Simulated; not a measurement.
A first try at a comparison of functionals at one structure of VW, space group Cmmm, using the program, Python API.

Contents of `vw.vasp`:
```text
VW
1.0
   1.54504533   -2.21942174    0.00000000
   1.54504533    2.21942174    0.00000000
   0.00000000    0.00000000    4.27140391
V W
1 1
Direct
   0.00000000    0.00000000    0.00000000
   0.50000000    0.50000000    0.50000000
```

The script, `vw_xc.py`:
```python
from dataclasses import dataclass

import dft as az
from ase.io import read
import pandas as pd


@dataclass(frozen=True)
class RunConfig:
    smearing: str = "Fermi-Dirac"
    kmesh: tuple[int, ...] = (11, 11, 7)
    n_empty: int = -2


cfg = RunConfig()


def main() -> None:
    atoms = read("vw.vasp", format="vasp")
    crystal = az.Crystal.from_ase(atoms).moments(V=1.5)

    calculation = (
        crystal.calculation()
        .occupations(cfg.smearing, width=100 * az.meV)
        .basis(35 * az.Ry)
        .spin("collinear")
        .kpoints(*cfg.kmesh)
        .scf(extra_bands=cfg.n_empty)
    )

    rows = []
    for value in ["blyp", "pbesol", "lda"]:
        report = calculation.functional(value).run(threads=1, backend="cpu").report
        rows.append((value, report["free_energy_ev"] / len(report["lattice"]["sites"]), report["n_iterations"], report["magnetization_mub"], report["n_kpoints"]))

    table = pd.DataFrame(rows, columns=["functional", "F/atom (eV)", "iterations", "moment (muB)", "k-points"])
    print(table.round(5).to_string(index=False))


if __name__ == "__main__":
    main()
```

`python vw_xc.py` gives:
```text
Traceback (most recent call last):
  File "vw_xc.py", line 41, in <module>
    main()
    ~~~~^^
  File "vw_xc.py", line 33, in main
    report = calculation.functional(value).run(threads=1, backend="cpu").report
             ~~~~~~~~~~~~~~~~~~~~~~~~~~~~~~~~~^^^^^^^^^^^^^^^^^^^^^^^^^^
  ...
dft.RefusalError: YAML parse error: error: line 21 column 18: invalid u64
  --> <input>:21:18
   |
19 |     V: 1.5
20 | scf:
21 |   n_extra_bands: -2
   |                  ^ invalid u64
22 |   occupations:
23 |     method: fermi_dirac
   |
```
(Library frames cut from the traceback.)

Why does it end like this?

The fault: a negative count of extra bands. The change:

`vw_xc.py`:
```python
from dataclasses import dataclass

import dft as az
from ase.io import read
import pandas as pd


@dataclass(frozen=True)
class RunConfig:
    smearing: str = "Fermi-Dirac"
    kmesh: tuple[int, ...] = (11, 11, 7)


cfg = RunConfig()


def main() -> None:
    atoms = read("vw.vasp", format="vasp")
    crystal = az.Crystal.from_ase(atoms).moments(V=1.5)

    calculation = (
        crystal.calculation()
        .occupations(cfg.smearing, width=100 * az.meV)
        .basis(35 * az.Ry)
        .spin("collinear")
        .kpoints(*cfg.kmesh)
    )

    rows = []
    for value in ["blyp", "pbesol", "lda"]:
        report = calculation.functional(value).run(threads=1, backend="cpu").report
        rows.append((value, report["free_energy_ev"] / len(report["lattice"]["sites"]), report["n_iterations"], report["magnetization_mub"], report["n_kpoints"]))

    table = pd.DataFrame(rows, columns=["functional", "F/atom (eV)", "iterations", "moment (muB)", "k-points"])
    print(table.round(5).to_string(index=False))


if __name__ == "__main__":
    main()
```

With that change:

Output of `python vw_xc.py`:
```text
RunWarning: the starting moments were not kept: the SCF closed with an absolute magnetisation of 1.5e-6 μB, where they sum to 1.5 μB in size (1 site). That is at most 0.1 of that sum. Measured as dr2_m measures the in/out step, that magnetisation stands 7.3e-13 eV from none, at or under the dr2_threshold of 1.0e-7 eV: [...]
functional  F/atom (eV)  iterations  moment (muB)  k-points
      blyp  -6663.99930          12          -0.0       144
    pbesol  -6571.00813          12          -0.0       144
       lda  -6495.21770          12          -0.0       144
```
(Warnings from the package without file and line, shortened, repeats left out.)

Caveats:
- The SCF didn't keep the moments it started from (some shrank, vanished or turned); what is printed is the state reached.
- BLYP can be off by several per cent in the lattices of metals, and by several GPa in the pressure at a fixed cell.
- For a metal this k-point mesh is coarse: on a finer one energies can move by several to tens of meV an atom and pressures by half a GPa or more, differences at one mesh by less.
- The overall sign of a collinear moment is arbitrary, and semilocal functionals can give small moments to compounds that are paramagnetic.
- Spin-orbit coupling, which matters for elements this heavy, is left out.
- The structure comes from a database of computed cells and needn't be a stable or known phase.
- Total energies of different functionals can't be compared; pressures, moments and gaps at this one structure can.
- Hardware and time: 48 s on 1 thread of Arm Neoverse V1, with other jobs on the host, peak memory 0.59 GiB.
